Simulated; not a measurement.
**Ionisation of Hf: one atom, several choices of functional**

Aim: the ionisation energy of Hf ([Xe] 4f14 5d2 6s2) to Hf⁺ ([Xe] 4f14 5d1 6s2) for each choice of functional, and which comes nearest the tabulated value.

Program: a radial shooting solver on a logarithmic mesh, Libxc functionals. Level of theory: Dirac Kohn-Sham, spin-unpolarised, spherical densities, finite nucleus; open shells are shared between the two j in proportion to 2j + 1. These are calculated values, not measurements, unless marked.

## Step 1: What is computed

* element: hafnium (Z = 72)
* charge: 0
* electrons: 72
* configuration: [Xe] 4f14 5d2 6s2
* ion: Hf⁺, [Xe] 4f14 5d1 6s2
* choices: B86b exchange with PBE correlation; revPBE; exchange-only B88; XLYP; RPBE; HCTH/407

Outer shells as boxes (Hund's rule):

Hf
```
[Xe] core
4f [↑↓][↑↓][↑↓][↑↓][↑↓][↑↓][↑↓]
5d [↑ ][↑ ][  ][  ][  ]
6s [↑↓]
```

Hf⁺
```
[Xe] core
4f [↑↓][↑↓][↑↓][↑↓][↑↓][↑↓][↑↓]
5d [↑ ][  ][  ][  ][  ]
6s [↑↓]
```

## Step 2: B86b exchange with PBE correlation: Hf

Input:

```text
Z 72
configuration [Xe] 4f14 5d2 6s2
relativity Dirac
functional b86_mgc,pbe
spin unpolarised
j_filling average
nucleus finite rms 5.347 fm
c 137.035999084
```

## Step 3: B86b exchange with PBE correlation: Hf⁺

Input: that of step 2 with these lines changed.

```diff
@@ -1,3 +1,3 @@
 Z 72
-configuration [Xe] 4f14 5d2 6s2
+configuration [Xe] 4f14 5d1 6s2
 relativity Dirac
```

## Step 4: revPBE: Hf

Input:

```text
Z 72
configuration [Xe] 4f14 5d2 6s2
relativity Dirac
functional pbe_r,pbe
spin unpolarised
j_filling average
nucleus finite rms 5.347 fm
c 137.035999084
```

## Step 5: revPBE: Hf⁺

Input: that of step 4 with these lines changed.

```diff
@@ -1,3 +1,3 @@
 Z 72
-configuration [Xe] 4f14 5d2 6s2
+configuration [Xe] 4f14 5d1 6s2
 relativity Dirac
```

## Step 6: exchange-only B88: Hf

Input:

```text
Z 72
configuration [Xe] 4f14 5d2 6s2
relativity Dirac
functional b88,
spin unpolarised
j_filling average
nucleus finite rms 5.347 fm
c 137.035999084
```

## Step 7: exchange-only B88: Hf⁺

Input: that of step 6 with these lines changed.

```diff
@@ -1,3 +1,3 @@
 Z 72
-configuration [Xe] 4f14 5d2 6s2
+configuration [Xe] 4f14 5d1 6s2
 relativity Dirac
```

## Step 8: XLYP: Hf

Input:

```text
Z 72
configuration [Xe] 4f14 5d2 6s2
relativity Dirac
functional xlyp
spin unpolarised
j_filling average
nucleus finite rms 5.347 fm
c 137.035999084
```

## Step 9: XLYP: Hf⁺

Input: that of step 8 with these lines changed.

```diff
@@ -1,3 +1,3 @@
 Z 72
-configuration [Xe] 4f14 5d2 6s2
+configuration [Xe] 4f14 5d1 6s2
 relativity Dirac
```

## Step 10: RPBE: Hf

Input:

```text
Z 72
configuration [Xe] 4f14 5d2 6s2
relativity Dirac
functional rpbe,pbe
spin unpolarised
j_filling average
nucleus finite rms 5.347 fm
c 137.035999084
```

## Step 11: RPBE: Hf⁺

Input: that of step 10 with these lines changed.

```diff
@@ -1,3 +1,3 @@
 Z 72
-configuration [Xe] 4f14 5d2 6s2
+configuration [Xe] 4f14 5d1 6s2
 relativity Dirac
```

## Step 12: HCTH/407: Hf

Input:

```text
Z 72
configuration [Xe] 4f14 5d2 6s2
relativity Dirac
functional hcth_407
spin unpolarised
j_filling average
nucleus finite rms 5.347 fm
c 137.035999084
```

## Step 13: HCTH/407: Hf⁺

Input: that of step 12 with these lines changed.

```diff
@@ -1,3 +1,3 @@
 Z 72
-configuration [Xe] 4f14 5d2 6s2
+configuration [Xe] 4f14 5d1 6s2
 relativity Dirac
```

Before running it: what results should come out? Wanted: for each run, functional; E(Hf); Δ-SCF; −ε(HOMO); <r> HOMO; error.

**Answer**, as computed:

| functional | E(Hf) (hartree) | Δ-SCF (eV) | −ε(HOMO) (eV) | <r> HOMO (bohr) | error (eV) |
| --- | --- | --- | --- | --- | --- |
| B86b exchange with PBE correlation | -15096.7958 | 6.523 | 2.536 | 2.570 | -0.30 |
| revPBE | -15095.9473 | 6.444 | 2.472 | 2.577 | -0.38 |
| exchange-only B88 | -15092.6803 | 5.662 | 1.790 | 2.652 | -1.16 |
| XLYP | -15097.4456 | 6.399 | 2.410 | 2.583 | -0.43 |
| RPBE | -15096.0812 | 6.435 | 2.472 | 2.583 | -0.39 |
| HCTH/407 | -15104.5441 | 6.654 | 2.647 | 2.552 | -0.17 |

**Reading.** The NIST Atomic Spectra Database lists 6.825 eV (measured). Nearest is HCTH/407 (-0.17 eV off), farthest exchange-only B88 (-1.16 eV). The ionisation energies span 0.99 eV, the total energies of Hf 323 eV: most of the change in the total cancels in the difference. Spin polarisation and multiplet splitting are left out, so open shells lie too high by an amount that depends on their filling. Sharing an open shell by 2j + 1 raises it above the true ground level by a part of the spin-orbit splitting, which enters the differences from NIST.

**Sources of the measured values.**

From NIST Atomic Spectra Database: ionisation energy of Hf 6.82507 eV.

Cost: 12 timed runs behind this needed 0.18 to 0.2 s of wall time each (median 0.18 s), on one thread (processor not recorded).
